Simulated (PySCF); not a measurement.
**Ba³⁶⁺, Ba³⁷⁺: ionisation energy in even-tempered 16s11p7d4f3g**

Each state of barium is computed at each level; their differences give the ionisation energy. How far do the methods differ?

Program: PySCF 2.14.0. Level of theory: unrestricted determinants in a Gaussian basis, no spin-orbit coupling in the energies. These are calculated values, not measurements, unless marked.

## Step 1: What is computed

| Quantity | Value |
| --- | --- |
| Element | barium (Z = 56) |
| Basis | an uncontracted even-tempered set (16 s from 6.2 bohr⁻², ratio 2.5; 11 p from 8.1 bohr⁻², ratio 2.5; 7 d from 8.1 bohr⁻², ratio 2.5; 4 f from 28 bohr⁻², ratio 2.7; 3 g from 43 bohr⁻², ratio 2.7) |
| Hamiltonian | the non-relativistic Hamiltonian (point nucleus) |
| State 1 | Ba³⁶⁺: [Ar] 3d2, high-spin 3F determinant |
| State 2 | Ba³⁷⁺: [Ar] 3d1, 2D determinant |
| Methods | UHF, LDA, PBE, PBE0, r2SCAN, BP86, TPSSh, MP2 |
| Core shells frozen in the correlated runs | outer shells: [Ne] (for Ba³⁶⁺) |

The outer shells:

Ba36+ [Ar] 3d2
```
[Ar] core
3d [↑ ][↑ ][  ][  ][  ]
```

Ba37+ [Ar] 3d1
```
[Ar] core
3d [↑ ][  ][  ][  ][  ]
```

One driver process ran all states and methods and kept the integrals in memory. Each run is shown as a PySCF script that sums up its settings (the driver passes frozen orbitals as a list and adds second-order terms of double hybrids); the logs are those of the runs themselves. The driver starts from symmetry-adapted Hartree-Fock orbitals, holds the occupation by maximum overlap and uses a logarithmic radial grid for functionals, so a plain start would take other cycles.

The integrals over 139 functions and the set-up took 1.1 s of CPU time.

## Step 2: Ba³⁶⁺, method by method

UHF:

Input file input.py:

```python
from pyscf import gto, scf, dft, mp, cc
mol = gto.M(atom="Ba 0 0 0", charge=36, spin=2, symmetry="D2h",
            basis=gto.etbs([(0, 16, 6.2, 2.5), (1, 11, 8.1, 2.5), (2, 7, 8.1, 2.5), (3, 4, 28, 2.7), (4, 3, 43, 2.7)]))
mf = scf.UHF(mol)
mf.irrep_nelec = {'Ag': (4, 3), 'B1g': (1, 0), 'B1u': (2, 2), 'B2u': (2, 2), 'B3u': (2, 2)}
mf.kernel()
```

The log of the run:

```text
damping factor = 0
level_shift factor = 0
DIIS = <class 'pyscf.scf.diis.CDIIS'>
diis_start_cycle = 1
diis_space = 10
diis_damp = 0
SCF conv_tol = 1e-09
SCF conv_tol_grad = None
number electrons alpha = 11  beta = 9
cycle= 1 E= -6897.7453155389  delta_E= -0.0109  |g|= 0.0485  |ddm|= 0.0122
cycle= 2 E= -6897.74534083836  delta_E= -2.53e-05  |g|= 0.00247  |ddm|= 0.000683
cycle= 3 E= -6897.74534090988  delta_E= -7.15e-08  |g|= 2.08e-05  |ddm|= 4e-05
cycle= 4 E= -6897.74534090986  delta_E= 1.46e-11  |g|= 2.48e-07  |ddm|= 3.95e-07
converged SCF energy = -6897.74534090986  <S^2> = 2.0002349  2S+1 = 3.0001566
```

CPU time 12 s on a shared host, the integrals not counted.

The occupied shells:

```tsv
shell	electrons	mean orbital energy (eV)	spread (eV)	rms radius (bohr)
1s α	1	-37843.0	0	0.0314
1s β	1	-37842.7	0	0.0314
2s α	1	-7448.1	0	0.125
2s β	1	-7433.4	0	0.125
2p α	3	-7133.9	0	0.108
2p β	3	-7120.1	0	0.108
3s α	1	-2759.4	0	0.302
3s β	1	-2745.5	0	0.302
3p α	3	-2629.7	0	0.292
3p β	3	-2611.1	0	0.292
3d α	2	-2445.1	0	0.255
```

⟨S²⟩ = 2.000, ⟨L²⟩ = 12.00.

Spin-orbit constants on these orbitals (cm⁻¹; bare nucleus, screened nucleus, mean field): 3d 75190, 61770, 61400. To first order in LS coupling the lowest level has J = 2 and lies 15.2 eV below the centre of the term.

A non-relativistic calculation at this Z misses sizeable relativistic shifts. Spin-orbit coupling is strong in this species (close to jj coupling), so the high-spin LS determinant is a model state, not a physical level.

LDA:

input.py differs from the last one in:

```diff
@@ -3,3 +3,3 @@
             basis=gto.etbs([(0, 16, 6.2, 2.5), (1, 11, 8.1, 2.5), (2, 7, 8.1, 2.5), (3, 4, 28, 2.7), (4, 3, 43, 2.7)]))
-mf = scf.UHF(mol)
+mf = dft.UKS(mol, xc="LDA,VWN")
 mf.irrep_nelec = {'Ag': (4, 3), 'B1g': (1, 0), 'B1u': (2, 2), 'B2u': (2, 2), 'B3u': (2, 2)}
```

The log of the run:

```text
damping factor = 0
level_shift factor = 0
DIIS = <class 'pyscf.scf.diis.CDIIS'>
diis_start_cycle = 1
diis_space = 10
diis_damp = 0
SCF conv_tol = 1e-09
SCF conv_tol_grad = None
number electrons alpha = 11  beta = 9
XC functionals = LDA,VWN
    P. A. M. Dirac.,  Math. Proc. Cambridge Philos. Soc. 26, 376 (1930)
    F. Bloch.,  Z. Phys. 57, 545 (1929)
    S. H. Vosko, L. Wilk, and M. Nusair.,  Can. J. Phys. 58, 1200 (1980)
cycle= 1 E= -6892.22678783894  delta_E= -0.0182  |g|= 0.0497  |ddm|= 0.0559
cycle= 2 E= -6892.22679227358  delta_E= -4.43e-06  |g|= 0.00321  |ddm|= 0.000566
cycle= 3 E= -6892.22679231208  delta_E= -3.85e-08  |g|= 0.000147  |ddm|= 6.41e-05
cycle= 4 E= -6892.22679231226  delta_E= -1.79e-10  |g|= 3.56e-06  |ddm|= 5.67e-06
converged SCF energy = -6892.22679231226  <S^2> = 2.0000313  2S+1 = 3.0000209
```

It used 1.4 s of CPU time after the integrals (shared host).

PBE:

Input file input.py:

```python
from pyscf import gto, scf, dft, mp, cc
mol = gto.M(atom="Ba 0 0 0", charge=36, spin=2, symmetry="D2h",
            basis=gto.etbs([(0, 16, 6.2, 2.5), (1, 11, 8.1, 2.5), (2, 7, 8.1, 2.5), (3, 4, 28, 2.7), (4, 3, 43, 2.7)]))
mf = dft.UKS(mol, xc="PBE")
mf.irrep_nelec = {'Ag': (4, 3), 'B1g': (1, 0), 'B1u': (2, 2), 'B2u': (2, 2), 'B3u': (2, 2)}
mf.kernel()
```

The log of the run:

```text
damping factor = 0
level_shift factor = 0
DIIS = <class 'pyscf.scf.diis.CDIIS'>
diis_start_cycle = 1
diis_space = 10
diis_damp = 0
SCF conv_tol = 1e-09
SCF conv_tol_grad = None
number electrons alpha = 11  beta = 9
XC functionals = PBE
    J. P. Perdew, K. Burke, and M. Ernzerhof.,  Phys. Rev. Lett. 77, 3865 (1996)
    J. P. Perdew, K. Burke, and M. Ernzerhof.,  Phys. Rev. Lett. 78, 1396 (1997)
    J. P. Perdew, K. Burke, and M. Ernzerhof.,  Phys. Rev. Lett. 77, 3865 (1996)
    J. P. Perdew, K. Burke, and M. Ernzerhof.,  Phys. Rev. Lett. 78, 1396 (1997)
cycle= 1 E= -6898.24193413783  delta_E= -0.0109  |g|= 0.0156  |ddm|= 0.0408
cycle= 2 E= -6898.24193555053  delta_E= -1.41e-06  |g|= 0.000732  |ddm|= 0.00068
cycle= 3 E= -6898.24193555743  delta_E= -6.9e-09  |g|= 9.65e-05  |ddm|= 4.5e-05
cycle= 4 E= -6898.24193555749  delta_E= -6.73e-11  |g|= 2.17e-06  |ddm|= 3.79e-06
converged SCF energy = -6898.24193555749  <S^2> = 2.0000482  2S+1 = 3.0000321
```

It used 1.7 s of CPU time after the integrals (shared host).

PBE0:

Input file input.py:

```python
from pyscf import gto, scf, dft, mp, cc
mol = gto.M(atom="Ba 0 0 0", charge=36, spin=2, symmetry="D2h",
            basis=gto.etbs([(0, 16, 6.2, 2.5), (1, 11, 8.1, 2.5), (2, 7, 8.1, 2.5), (3, 4, 28, 2.7), (4, 3, 43, 2.7)]))
mf = dft.UKS(mol, xc="PBE0")
mf.irrep_nelec = {'Ag': (4, 3), 'B1g': (1, 0), 'B1u': (2, 2), 'B2u': (2, 2), 'B3u': (2, 2)}
mf.kernel()
```

The log of the run:

```text
damping factor = 0
level_shift factor = 0
DIIS = <class 'pyscf.scf.diis.CDIIS'>
diis_start_cycle = 1
diis_space = 10
diis_damp = 0
SCF conv_tol = 1e-09
SCF conv_tol_grad = None
number electrons alpha = 11  beta = 9
XC functionals = PBE0
    C. Adamo and V. Barone.,  J. Chem. Phys. 110, 6158 (1999)
    M. Ernzerhof and G. E. Scuseria.,  J. Chem. Phys. 110, 5029 (1999)
cycle= 1 E= -6898.36491129037  delta_E= -0.00784  |g|= 0.0179  |ddm|= 0.0297
cycle= 2 E= -6898.36491357879  delta_E= -2.29e-06  |g|= 0.000549  |ddm|= 0.000797
cycle= 3 E= -6898.36491358213  delta_E= -3.34e-09  |g|= 6.23e-05  |ddm|= 2.21e-05
cycle= 4 E= -6898.36491358216  delta_E= -2.82e-11  |g|= 1.93e-06  |ddm|= 2.34e-06
converged SCF energy = -6898.36491358216  <S^2> = 2.0000794  2S+1 = 3.0000529
```

It used 3.2 s of CPU time after the integrals (shared host).

r2SCAN:

Input file input.py:

```python
from pyscf import gto, scf, dft, mp, cc
mol = gto.M(atom="Ba 0 0 0", charge=36, spin=2, symmetry="D2h",
            basis=gto.etbs([(0, 16, 6.2, 2.5), (1, 11, 8.1, 2.5), (2, 7, 8.1, 2.5), (3, 4, 28, 2.7), (4, 3, 43, 2.7)]))
mf = dft.UKS(mol, xc="R2SCAN")
mf.irrep_nelec = {'Ag': (4, 3), 'B1g': (1, 0), 'B1u': (2, 2), 'B2u': (2, 2), 'B3u': (2, 2)}
mf.kernel()
```

The log of the run:

```text
damping factor = 0
level_shift factor = 0
DIIS = <class 'pyscf.scf.diis.CDIIS'>
diis_start_cycle = 1
diis_space = 10
diis_damp = 0
SCF conv_tol = 1e-09
SCF conv_tol_grad = None
number electrons alpha = 11  beta = 9
XC functionals = R2SCAN
    J. W. Furness, A. D. Kaplan, J. Ning, J. P. Perdew, and J. Sun.,  J. Phys. Chem. Lett. 11, 8208-8215 (2020)
    J. W. Furness, A. D. Kaplan, J. Ning, J. P. Perdew, and J. Sun.,  J. Phys. Chem. Lett. 11, 9248-9248 (2020)
    J. W. Furness, A. D. Kaplan, J. Ning, J. P. Perdew, and J. Sun.,  J. Phys. Chem. Lett. 11, 8208-8215 (2020)
    J. W. Furness, A. D. Kaplan, J. Ning, J. P. Perdew, and J. Sun.,  J. Phys. Chem. Lett. 11, 9248-9248 (2020)
cycle= 1 E= -6898.77224952882  delta_E= -0.00908  |g|= 0.0199  |ddm|= 0.0292
cycle= 2 E= -6898.77225186125  delta_E= -2.33e-06  |g|= 0.000731  |ddm|= 0.000604
cycle= 3 E= -6898.77225186524  delta_E= -3.99e-09  |g|= 8.3e-05  |ddm|= 2.56e-05
cycle= 4 E= -6898.77225186529  delta_E= -4.73e-11  |g|= 5.42e-07  |ddm|= 2.58e-06
converged SCF energy = -6898.77225186529  <S^2> = 2.0000938  2S+1 = 3.0000625
```

It used 4 s of CPU time after the integrals (shared host).

BP86:

Input file input.py:

```python
from pyscf import gto, scf, dft, mp, cc
mol = gto.M(atom="Ba 0 0 0", charge=36, spin=2, symmetry="D2h",
            basis=gto.etbs([(0, 16, 6.2, 2.5), (1, 11, 8.1, 2.5), (2, 7, 8.1, 2.5), (3, 4, 28, 2.7), (4, 3, 43, 2.7)]))
mf = dft.UKS(mol, xc="B88,P86")
mf.irrep_nelec = {'Ag': (4, 3), 'B1g': (1, 0), 'B1u': (2, 2), 'B2u': (2, 2), 'B3u': (2, 2)}
mf.kernel()
```

The log of the run:

```text
damping factor = 0
level_shift factor = 0
DIIS = <class 'pyscf.scf.diis.CDIIS'>
diis_start_cycle = 1
diis_space = 10
diis_damp = 0
SCF conv_tol = 1e-09
SCF conv_tol_grad = None
number electrons alpha = 11  beta = 9
XC functionals = B88,P86
    A. D. Becke.,  Phys. Rev. A 38, 3098 (1988)
    J. P. Perdew.,  Phys. Rev. B 33, 8822 (1986)
cycle= 1 E= -6899.32970608227  delta_E= -0.011  |g|= 0.0182  |ddm|= 0.0375
cycle= 2 E= -6899.32970972918  delta_E= -3.65e-06  |g|= 0.0022  |ddm|= 0.00109
cycle= 3 E= -6899.32970977467  delta_E= -4.55e-08  |g|= 0.000124  |ddm|= 9.43e-05
cycle= 4 E= -6899.32970977475  delta_E= -7.91e-11  |g|= 1.98e-06  |ddm|= 3.05e-06
converged SCF energy = -6899.32970977475  <S^2> = 2.0000477  2S+1 = 3.0000318
```

CPU time 1.8 s on a shared host, the integrals not counted.

TPSSh:

Input file input.py:

```python
from pyscf import gto, scf, dft, mp, cc
mol = gto.M(atom="Ba 0 0 0", charge=36, spin=2, symmetry="D2h",
            basis=gto.etbs([(0, 16, 6.2, 2.5), (1, 11, 8.1, 2.5), (2, 7, 8.1, 2.5), (3, 4, 28, 2.7), (4, 3, 43, 2.7)]))
mf = dft.UKS(mol, xc="TPSSH")
mf.irrep_nelec = {'Ag': (4, 3), 'B1g': (1, 0), 'B1u': (2, 2), 'B2u': (2, 2), 'B3u': (2, 2)}
mf.kernel()
```

The log of the run:

```text
damping factor = 0
level_shift factor = 0
DIIS = <class 'pyscf.scf.diis.CDIIS'>
diis_start_cycle = 1
diis_space = 10
diis_damp = 0
SCF conv_tol = 1e-09
SCF conv_tol_grad = None
number electrons alpha = 11  beta = 9
XC functionals = TPSSH
    V. N. Staroverov, G. E. Scuseria, J. Tao, and J. P. Perdew.,  J. Chem. Phys. 119, 12129 (2003)
cycle= 1 E= -6898.82741544787  delta_E= -0.00704  |g|= 0.0176  |ddm|= 0.0304
cycle= 2 E= -6898.82741729781  delta_E= -1.85e-06  |g|= 0.000603  |ddm|= 0.000519
cycle= 3 E= -6898.8274172995  delta_E= -1.69e-09  |g|= 3.96e-05  |ddm|= 1.08e-05
cycle= 4 E= -6898.8274172995  delta_E= 5.46e-12  |g|= 1.67e-06  |ddm|= 9.3e-07
converged SCF energy = -6898.8274172995  <S^2> = 2.0000774  2S+1 = 3.0000516
```

CPU time 5.5 s on a shared host, the integrals not counted.

MP2 (outer shells):

Input file input.py:

```python
from pyscf import gto, scf, dft, mp, cc
mol = gto.M(atom="Ba 0 0 0", charge=36, spin=2, symmetry="D2h",
            basis=gto.etbs([(0, 16, 6.2, 2.5), (1, 11, 8.1, 2.5), (2, 7, 8.1, 2.5), (3, 4, 28, 2.7), (4, 3, 43, 2.7)]))
mf = scf.UHF(mol)
mf.irrep_nelec = {'Ag': (4, 3), 'B1g': (1, 0), 'B1u': (2, 2), 'B2u': (2, 2), 'B3u': (2, 2)}
mf.kernel()
mp.UMP2(mf, frozen=5).kernel()
```

This step left no log, only its results.

CPU time 3.2 s on a shared host, the integrals not counted.

With 10 electrons correlated, the MP2 correlation energy is -0.46616 hartree (-0.12378 same spin, -0.34238 opposite spin); the SCS form gives -0.45212. Largest pairs of shells: 3p-3p -0.2704, 3p-3d -0.1068, 3s-3p -0.0525, 3s-3d -0.0189, 3s-3s -0.0124.

Radial density 4πr²ρ of Ba³⁶⁺ at UHF:

```tsv
r (bohr)	density	spin density
0.000533	0.419	0.000
0.000897	1.14	0.000
0.00151	3.00	0.000
0.00254	7.57	0.000
0.00427	17.7	0.000
0.00718	36.1	-0.001
0.0121	59.6	-0.001
0.0203	70.9	0.002
0.0342	63.3	0.043
0.0575	77.4	0.463
0.0967	81.3	2.914
0.163	40.9	8.352
0.273	43.9	6.763
0.460	5.96	0.674
0.774	0.0373	0.004
```

[end of part 1 of 2]
